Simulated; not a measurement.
# C (Diamond): a point defect seen from the nuclei (Fe on a C site)

Wanted: the field gradients around Fe on a C site in C (Diamond), cell charge -2, before and after the neighbours move. The cell is a supercell built from a structure deposited in the COD. Planned: a single point, then a relaxation, then a check of n_extra_bands, then PBE+U.

Program: an electronic-structure code. Level of theory: DFT, PBE, plane-wave PAW, default files, scalar-relativistic, as far as a step names no other. These are calculated values, not measurements.

### 1 Starting point

It takes space group F-43m (No. 216, cubic). The conventional cell has a = 10.700 Å, b = 10.700 Å, c = 10.700 Å, α = 90.00°, β = 90.00°, γ = 90.00°. Around Fe (site symmetry -43m) lie 4 C at 1.54 Å. C (site symmetry m) is surrounded by 4 C at 1.54 Å. Around C (site symmetry 3m) lie 4 C at 1.54 Å. C (site symmetry 2mm) is surrounded by 4 C at 1.54 Å. C (site symmetry 3m) has 1 Fe at 1.54 Å and 3 C at 1.54 Å as nearest neighbours. Only part of the 10 independent sites is listed.

Coordinates:

```cif
data_structure
_symmetry_space_group_name_H-M 'P 1'
_symmetry_Int_Tables_number 1
_cell_length_a 7.5662
_cell_length_b 7.5662
_cell_length_c 7.5662
_cell_angle_alpha 60.000
_cell_angle_beta 60.000
_cell_angle_gamma 60.000
_cell_volume 306.28
loop_
_atom_site_label
_atom_site_type_symbol
_atom_site_fract_x
_atom_site_fract_y
_atom_site_fract_z
_atom_site_occupancy
Fe1 Fe 0.00000 0.00000 0.00000 1
C1 C 0.00000 0.00000 0.33333 1
C2 C 0.00000 0.00000 0.66667 1
C3 C 0.00000 0.33333 0.00000 1
C4 C 0.00000 0.33333 0.33333 1
C5 C 0.00000 0.33333 0.66667 1
C6 C 0.00000 0.66667 0.00000 1
C7 C 0.00000 0.66667 0.33333 1
C8 C 0.00000 0.66667 0.66667 1
C9 C 0.33333 0.00000 0.00000 1
C10 C 0.33333 0.00000 0.33333 1
C11 C 0.33333 0.00000 0.66667 1
C12 C 0.33333 0.33333 0.00000 1
C13 C 0.33333 0.33333 0.33333 1
C14 C 0.33333 0.33333 0.66667 1
C15 C 0.33333 0.66667 0.00000 1
C16 C 0.33333 0.66667 0.33333 1
C17 C 0.33333 0.66667 0.66667 1
C18 C 0.66667 0.00000 0.00000 1
C19 C 0.66667 0.00000 0.33333 1
C20 C 0.66667 0.00000 0.66667 1
C21 C 0.66667 0.33333 0.00000 1
C22 C 0.66667 0.33333 0.33333 1
C23 C 0.66667 0.33333 0.66667 1
C24 C 0.66667 0.66667 0.00000 1
C25 C 0.66667 0.66667 0.33333 1
C26 C 0.66667 0.66667 0.66667 1
C27 C 0.08333 0.08333 0.08333 1
C28 C 0.08333 0.08333 0.41667 1
C29 C 0.08333 0.08333 0.75000 1
C30 C 0.08333 0.41667 0.08333 1
C31 C 0.08333 0.41667 0.41667 1
C32 C 0.08333 0.41667 0.75000 1
C33 C 0.08333 0.75000 0.08333 1
C34 C 0.08333 0.75000 0.41667 1
C35 C 0.08333 0.75000 0.75000 1
C36 C 0.41667 0.08333 0.08333 1
C37 C 0.41667 0.08333 0.41667 1
C38 C 0.41667 0.08333 0.75000 1
C39 C 0.41667 0.41667 0.08333 1
C40 C 0.41667 0.41667 0.41667 1
C41 C 0.41667 0.41667 0.75000 1
C42 C 0.41667 0.75000 0.08333 1
C43 C 0.41667 0.75000 0.41667 1
C44 C 0.41667 0.75000 0.75000 1
C45 C 0.75000 0.08333 0.08333 1
C46 C 0.75000 0.08333 0.41667 1
C47 C 0.75000 0.08333 0.75000 1
C48 C 0.75000 0.41667 0.08333 1
C49 C 0.75000 0.41667 0.41667 1
C50 C 0.75000 0.41667 0.75000 1
C51 C 0.75000 0.75000 0.08333 1
C52 C 0.75000 0.75000 0.41667 1
C53 C 0.75000 0.75000 0.75000 1
```

Atom 1 of the input is the impurity.

### 2 Single point at the given positions

input.yaml

```yaml
crystal:
  lattice:
    - [0.0, 5.35011, 5.35011]
    - [5.35011, 0.0, 5.35011]
    - [5.35011, 5.35011, 0.0]
  atoms:
    - { symbol: Fe, position: [0.0, 0.0, 0.0], spin: 4.0 }
    - { symbol: C, position: [0.0, 0.0, 0.3333333333] }
    - { symbol: C, position: [0.0, 0.0, 0.6666666667] }
    - { symbol: C, position: [0.0, 0.3333333333, 0.0] }
    - { symbol: C, position: [0.0, 0.3333333333, 0.3333333333] }
    - { symbol: C, position: [0.0, 0.3333333333, 0.6666666667] }
    - { symbol: C, position: [0.0, 0.6666666667, 0.0] }
    - { symbol: C, position: [0.0, 0.6666666667, 0.3333333333] }
    - { symbol: C, position: [0.0, 0.6666666667, 0.6666666667] }
    - { symbol: C, position: [0.3333333333, 0.0, 0.0] }
    - { symbol: C, position: [0.3333333333, 0.0, 0.3333333333] }
    - { symbol: C, position: [0.3333333333, 0.0, 0.6666666667] }
    - { symbol: C, position: [0.3333333333, 0.3333333333, 0.0] }
    - { symbol: C, position: [0.3333333333, 0.3333333333, 0.3333333333] }
    - { symbol: C, position: [0.3333333333, 0.3333333333, 0.6666666667] }
    - { symbol: C, position: [0.3333333333, 0.6666666667, 0.0] }
    - { symbol: C, position: [0.3333333333, 0.6666666667, 0.3333333333] }
    - { symbol: C, position: [0.3333333333, 0.6666666667, 0.6666666667] }
    - { symbol: C, position: [0.6666666667, 0.0, 0.0] }
    - { symbol: C, position: [0.6666666667, 0.0, 0.3333333333] }
    - { symbol: C, position: [0.6666666667, 0.0, 0.6666666667] }
    - { symbol: C, position: [0.6666666667, 0.3333333333, 0.0] }
    - { symbol: C, position: [0.6666666667, 0.3333333333, 0.3333333333] }
    - { symbol: C, position: [0.6666666667, 0.3333333333, 0.6666666667] }
    - { symbol: C, position: [0.6666666667, 0.6666666667, 0.0] }
    - { symbol: C, position: [0.6666666667, 0.6666666667, 0.3333333333] }
    - { symbol: C, position: [0.6666666667, 0.6666666667, 0.6666666667] }
    - { symbol: C, position: [0.0833333333, 0.0833333333, 0.0833333333] }
    - { symbol: C, position: [0.0833333333, 0.0833333333, 0.4166666667] }
    - { symbol: C, position: [0.0833333333, 0.0833333333, 0.75] }
    - { symbol: C, position: [0.0833333333, 0.4166666667, 0.0833333333] }
    - { symbol: C, position: [0.0833333333, 0.4166666667, 0.4166666667] }
    - { symbol: C, position: [0.0833333333, 0.4166666667, 0.75] }
    - { symbol: C, position: [0.0833333333, 0.75, 0.0833333333] }
    - { symbol: C, position: [0.0833333333, 0.75, 0.4166666667] }
    - { symbol: C, position: [0.0833333333, 0.75, 0.75] }
    - { symbol: C, position: [0.4166666667, 0.0833333333, 0.0833333333] }
    - { symbol: C, position: [0.4166666667, 0.0833333333, 0.4166666667] }
    - { symbol: C, position: [0.4166666667, 0.0833333333, 0.75] }
    - { symbol: C, position: [0.4166666667, 0.4166666667, 0.0833333333] }
    - { symbol: C, position: [0.4166666667, 0.4166666667, 0.4166666667] }
    - { symbol: C, position: [0.4166666667, 0.4166666667, 0.75] }
    - { symbol: C, position: [0.4166666667, 0.75, 0.0833333333] }
    - { symbol: C, position: [0.4166666667, 0.75, 0.4166666667] }
    - { symbol: C, position: [0.4166666667, 0.75, 0.75] }
    - { symbol: C, position: [0.75, 0.0833333333, 0.0833333333] }
    - { symbol: C, position: [0.75, 0.0833333333, 0.4166666667] }
    - { symbol: C, position: [0.75, 0.0833333333, 0.75] }
    - { symbol: C, position: [0.75, 0.4166666667, 0.0833333333] }
    - { symbol: C, position: [0.75, 0.4166666667, 0.4166666667] }
    - { symbol: C, position: [0.75, 0.4166666667, 0.75] }
    - { symbol: C, position: [0.75, 0.75, 0.0833333333] }
    - { symbol: C, position: [0.75, 0.75, 0.4166666667] }
    - { symbol: C, position: [0.75, 0.75, 0.75] }
magnetization:
  spin_polarized: true
total_charge: -2
kpoints:
  mp_grid: { grid: [3, 3, 3] }
scf:
  occupations: { method: fermi_dirac, width: 0.01 }
hamiltonian:
  xc: pbe
  pseudopotentials: { kind: paw }
output:
  forces: true
  stress: true
  populations: true
  efg: { quadrupole_moments_barn: { Fe: 0.16 }, contact_densities: true }
```

Launch:

```console
> dft run input.yaml --threads 1 --pin off --max-ram 3072MiB --backend cpu --events-out ev --progress --plain --runs-dir out
```

Log:

```text
Warning: RAYON_NUM_THREADS=1 ignored (pool sized by the plan → 1); use --threads N
Engine: dft, x86_64-unknown-linux-gnu
Pseudopotentials: kind: paw
Pseudopotential: Fe, paw, valence charge 16, recommended cutoff 420 eV (normal), Fe.paw
Pseudopotential: C, paw, valence charge 4, recommended cutoff 420 eV (normal), C.paw
Functional definition: PBE
  parameter kappa = 0.804
  parameter beta = 0.06672455060314922
  exchange = pbe_x(kappa = kappa, mu = beta*pi^2/3)
  correlation = pbe_c(beta = beta)
Crystal: 54 atoms, lattice volume = 306.280 Å³
Basis set: ecut = 420 eV, 5961 PW (Γ), exchange–correlation on 108×108×108 points (8 copies of the dense FFT grid, shifted against one another)
Bands: 171, of which v1, the nominal top of the filled ones, is band 115 counted from 1 (114 counted from 0)
Symmetry: 24 space group operations
Space group: F-43m (ITA 216), of the structure as read, at distance tolerance 6.7e-5 Å
Magnetic group: BNS 216.74 (UNI 1576), of the structure as read, at distance tolerance 6.7e-5 Å
k-points: 4 of 27 (time reversal used)
Non-local potential: Fe, projectors of the file, l = 0: 3, l = 1: 2, l = 2: 3, l = 3: 1
Non-local potential: C, projectors of the file, l = 0: 2, l = 1: 2, l = 2: 1
PAW form: soft (Blöchl's): semilocal exchange-correlation on the pseudo side does not see the compensation charge
PAW one-centre angular grid: Fe, 590 points (default); XC on 64 Gauss nodes
PAW one-centre angular grid: C, 110 points (default); XC on 64 Gauss nodes
Initial density: superposition of atomic densities (chi_scale 0.1, normalization cell, long waves kept (reshape's long-wave potential 0.22 eV rms))
Starting moments: Σ|m| = 4 μB on 1 of 54 sites
Initial wavefunctions: pseudopotential atomic-orbital guess
Functional: x = pbe(κ = 0.804, μ = 0.2195149727645171), c = pbe(β = 0.06672455060314922)
SCF iter   1: F=—  HF=-17736.018752 eV  |F-HF|=—  |Δ(HF+E_count)|=         —  Δρ=9.69e-2 (↑8.84e-2 ↓9.69e-2)  dr2=6.47e1  dr2_m=8.68e0  M=1.999 μB ∫|m|=2.011 μB  β_m=0.30  ethr=3.10e-3  ⟨swp⟩=5.2  Hψ=5464  notcnv=0  defer=160
Mixer restart at iter 1: flushing history
preconditioner: auto → Resta (q_TF=auto, 2.601 Å⁻¹)  ε∞=4.5  [insulator: Δε(μ)=0.064 eV  Ē_g=16.858 eV  σ=0.010 eV  W_gap=0.66  n_scr=88 (ndim 8)  ℏωp=31.6 eV  f_vac=0.000  D(μ)=10.11/eV (n_scr^D=64)  ε∞_Penn≈4.5]
spin=Collinear: Resta preconditioning applied to the charge; magnetization (m = ρ↑ − ρ↓) channel mixes plain (no charge-response kernel on spin).
SCF iter   2: F=—  HF=-17730.765412 eV  |F-HF|=—  |Δ(HF+E_count)|=    5.25e0  Δρ=8.17e-2 (↑7.03e-2 ↓8.17e-2)  dr2=3.26e1  dr2_m=8.50e0  M=0.825 μB ∫|m|=0.887 μB  β_m=0.62  ethr=3.10e-3  ⟨swp⟩=2.9  Hψ=2269  notcnv=0  defer=388
[... 9 lines left out ...]
SCF iter  12: F=—  HF=-17728.390638 eV  |F-HF|=—  |Δ(HF+E_count)|=   8.65e-8  Δρ=2.88e-6 (↑2.88e-6 ↓2.03e-6)  dr2=9.95e-8  dr2_m=1.24e-9  M=-0.000 μB ∫|m|=0.000 μB  β_m=0.86  ethr=7.81e-10  ⟨swp⟩=2.1  Hψ=1680  notcnv=0  defer=392
SCF iter  13: F=—  HF=-17728.390638 eV  |F-HF|=—  |Δ(HF+E_count)|=   7.73e-9  Δρ=1.35e-6 (↑1.35e-6 ↓1.12e-6)  dr2=2.48e-8  dr2_m=1.01e-10  M=-0.000 μB ∫|m|=0.000 μB  β_m=0.81  ethr=4.33e-11  ⟨swp⟩=2.1  Hψ=2255  notcnv=0  defer=392
SCF iter  14: F=-17728.390638 eV  HF=-17728.390638 eV  |F-HF|=4.56e-9  |Δ(HF+E_count)|=  1.31e-10  Δρ=5.97e-7 (↑5.97e-7 ↓5.35e-7)  dr2=4.91e-9  dr2_m=8.73e-12  M=-0.000 μB ∫|m|=0.000 μB  ethr=1.08e-11  ⟨swp⟩=14.2  Hψ=8311  notcnv=0
SCF 1 converged in 14 iterations: F = -17728.390638 eV  dr2 = 4.91e-9
[... 95 lines left out ...]
  atom  34  C  V_zz =    -3.887889   η = 0.0000   by run symmetry: allowed
            electrostatic potential = -421.529680 V   contact ρ = 867.533250 e/Å³   contact ρ_s (e/Å³): all electrons +0.000000, valence +0.000000
  atom  35  C  V_zz =    +0.261703   η = 0.2983   by run symmetry: allowed
            electrostatic potential = -419.585505 V   contact ρ = 866.505989 e/Å³   contact ρ_s (e/Å³): all electrons -0.000001, valence -0.000001
  atom  36  C  V_zz =    +0.261703   η = 0.2983   by run symmetry: allowed
            electrostatic potential = -419.585505 V   contact ρ = 866.505989 e/Å³   contact ρ_s (e/Å³): all electrons -0.000001, valence -0.000001
  atom  37  C  V_zz =    +0.365568   η = 0.0332   by run symmetry: allowed
            electrostatic potential = -419.824348 V   contact ρ = 866.645234 e/Å³   contact ρ_s (e/Å³): all electrons -0.000002, valence -0.000003
  atom  38  C  V_zz =    +0.365568   η = 0.0332   by run symmetry: allowed
            electrostatic potential = -419.824348 V   contact ρ = 866.645234 e/Å³   contact ρ_s (e/Å³): all electrons -0.000002, valence -0.000003
  atom  39  C  V_zz =    +0.261703   η = 0.2983   by run symmetry: allowed
            electrostatic potential = -419.585505 V   contact ρ = 866.505989 e/Å³   contact ρ_s (e/Å³): all electrons -0.000001, valence -0.000001
  atom  40  C  V_zz =    +0.365568   η = 0.0332   by run symmetry: allowed
            electrostatic potential = -419.824348 V   contact ρ = 866.645234 e/Å³   contact ρ_s (e/Å³): all electrons -0.000002, valence -0.000003
  atom  41  C  V_zz =    -0.091529   η = 0.0000   by run symmetry: allowed
            electrostatic potential = -419.344178 V   contact ρ = 866.452679 e/Å³   contact ρ_s (e/Å³): all electrons -0.000002, valence -0.000002
  atom  42  C  V_zz =    -0.091529   η = 0.0000   by run symmetry: allowed
            electrostatic potential = -419.344178 V   contact ρ = 866.452679 e/Å³   contact ρ_s (e/Å³): all electrons -0.000002, valence -0.000002
  atom  43  C  V_zz =    +0.261703   η = 0.2983   by run symmetry: allowed
            electrostatic potential = -419.585505 V   contact ρ = 866.505989 e/Å³   contact ρ_s (e/Å³): all electrons -0.000001, valence -0.000001
  atom  44  C  V_zz =    -0.091529   η = 0.0000   by run symmetry: allowed
            electrostatic potential = -419.344178 V   contact ρ = 866.452679 e/Å³   contact ρ_s (e/Å³): all electrons -0.000002, valence -0.000002
  atom  45  C  V_zz =    +0.261703   η = 0.2983   by run symmetry: allowed
            electrostatic potential = -419.585505 V   contact ρ = 866.505989 e/Å³   contact ρ_s (e/Å³): all electrons -0.000001, valence -0.000001
  atom  46  C  V_zz =    -3.887889   η = 0.0000   by run symmetry: allowed
            electrostatic potential = -421.529680 V   contact ρ = 867.533250 e/Å³   contact ρ_s (e/Å³): all electrons +0.000000, valence +0.000000
  atom  47  C  V_zz =    +0.261703   η = 0.2983   by run symmetry: allowed
            electrostatic potential = -419.585505 V   contact ρ = 866.505989 e/Å³   contact ρ_s (e/Å³): all electrons -0.000001, valence -0.000001
  atom  48  C  V_zz =    +0.261703   η = 0.2983   by run symmetry: allowed
            electrostatic potential = -419.585505 V   contact ρ = 866.505989 e/Å³   contact ρ_s (e/Å³): all electrons -0.000001, valence -0.000001
  atom  49  C  V_zz =    +0.261703   η = 0.2983   by run symmetry: allowed
            electrostatic potential = -419.585505 V   contact ρ = 866.505989 e/Å³   contact ρ_s (e/Å³): all electrons -0.000001, valence -0.000001
  atom  50  C  V_zz =    -0.091529   η = 0.0000   by run symmetry: allowed
            electrostatic potential = -419.344178 V   contact ρ = 866.452679 e/Å³   contact ρ_s (e/Å³): all electrons -0.000002, valence -0.000002
  atom  51  C  V_zz =    +0.261703   η = 0.2983   by run symmetry: allowed
            electrostatic potential = -419.585505 V   contact ρ = 866.505989 e/Å³   contact ρ_s (e/Å³): all electrons -0.000001, valence -0.000001
  atom  52  C  V_zz =    +0.261703   η = 0.2983   by run symmetry: allowed
            electrostatic potential = -419.585505 V   contact ρ = 866.505989 e/Å³   contact ρ_s (e/Å³): all electrons -0.000001, valence -0.000001
  atom  53  C  V_zz =    +0.261703   η = 0.2983   by run symmetry: allowed
            electrostatic potential = -419.585505 V   contact ρ = 866.505989 e/Å³   contact ρ_s (e/Å³): all electrons -0.000001, valence -0.000001
  atom  54  C  V_zz =    +0.000000   η = 0.0000   by run symmetry: forbidden
            electrostatic potential = -419.377930 V   contact ρ = 866.524385 e/Å³   contact ρ_s (e/Å³): all electrons -0.000001, valence -0.000001
--- Band table (eV; the first three rows and the last of 8) ---
[... 4 lines left out ...]
--- Löwdin populations: 54 sites ---
  site symbol       q [e]    m [muB]
[... 54 lines left out ...]
  spilling = 0.004322 (of n_electrons = 230.000000)
```

Run time: 73 s. Hardware: 1 thread of Intel Xeon Platinum 8559C (Emerald Rapids), shared host; peak memory 1.1 GiB.

State: no gap over 0.1 eV on the mesh, largest force 11.226 eV/Å, pressure 16.1 GPa.

Like atoms gathered into sites:

| site | atoms | distance from the defect (Å) | V_zz (10²¹ V/m²) | η | C_Q (MHz) |
| --- | --- | --- | --- | --- | --- |
| Fe | 1 | 0.00 | 0.00 | – | – |
| C28 | 28, 30, 34, 46 | 1.54 | -3.89 | 0.00 | – |
| C2 | 2, 3, 4, 6, … | 2.52 | -0.68 | 0.24 | – |
| C33 | 33, 35, 36, 39, … | 2.96 | 0.26 | 0.30 | – |
| C15 | 15, 17, 18, 23, … | 3.57 | -0.13 | 0.64 | – |
| C29 | 29, 31, 32, 37, … | 3.89 | 0.37 | 0.03 | – |
| C5 | 5, 11, 13, 14 | 4.37 | 0.22 | 0.00 | – |
| C9 | 9, 21, 25, 27 | 4.37 | 0.15 | 0.00 | – |
| C41 | 41, 42, 44, 50 | 4.63 | -0.092 | 0.00 | – |
| C54 | 54 | 4.63 | 0.00 | – | – |

V_zz is the principal component of the electric field gradient with the largest magnitude, η = (V_xx − V_yy)/V_zz and C_Q = eQV_zz/h. Q values from Pyykkö, Mol. Phys. 116, 1328 (2018). A dash under C_Q marks elements without a common quadrupolar isotope.

Direction of the V_zz axis (Cartesian unit vector):

| site | atom | x | y | z |
| --- | --- | --- | --- | --- |
| C2 | 2 | -0.50 | -0.50 | 0.71 |
| C5 | 5 | -0.58 | 0.58 | 0.58 |
| C9 | 9 | -0.58 | 0.58 | 0.58 |
| C15 | 15 | 0.71 | -0.71 | 0.00 |
| C28 | 28 | 0.58 | 0.58 | 0.58 |
| C29 | 29 | -0.71 | 0.71 | 0.00 |
| C33 | 33 | 0.70 | -0.70 | -0.10 |
| C41 | 41 | 0.58 | 0.58 | 0.58 |

(Continued in part 2 of 4.)
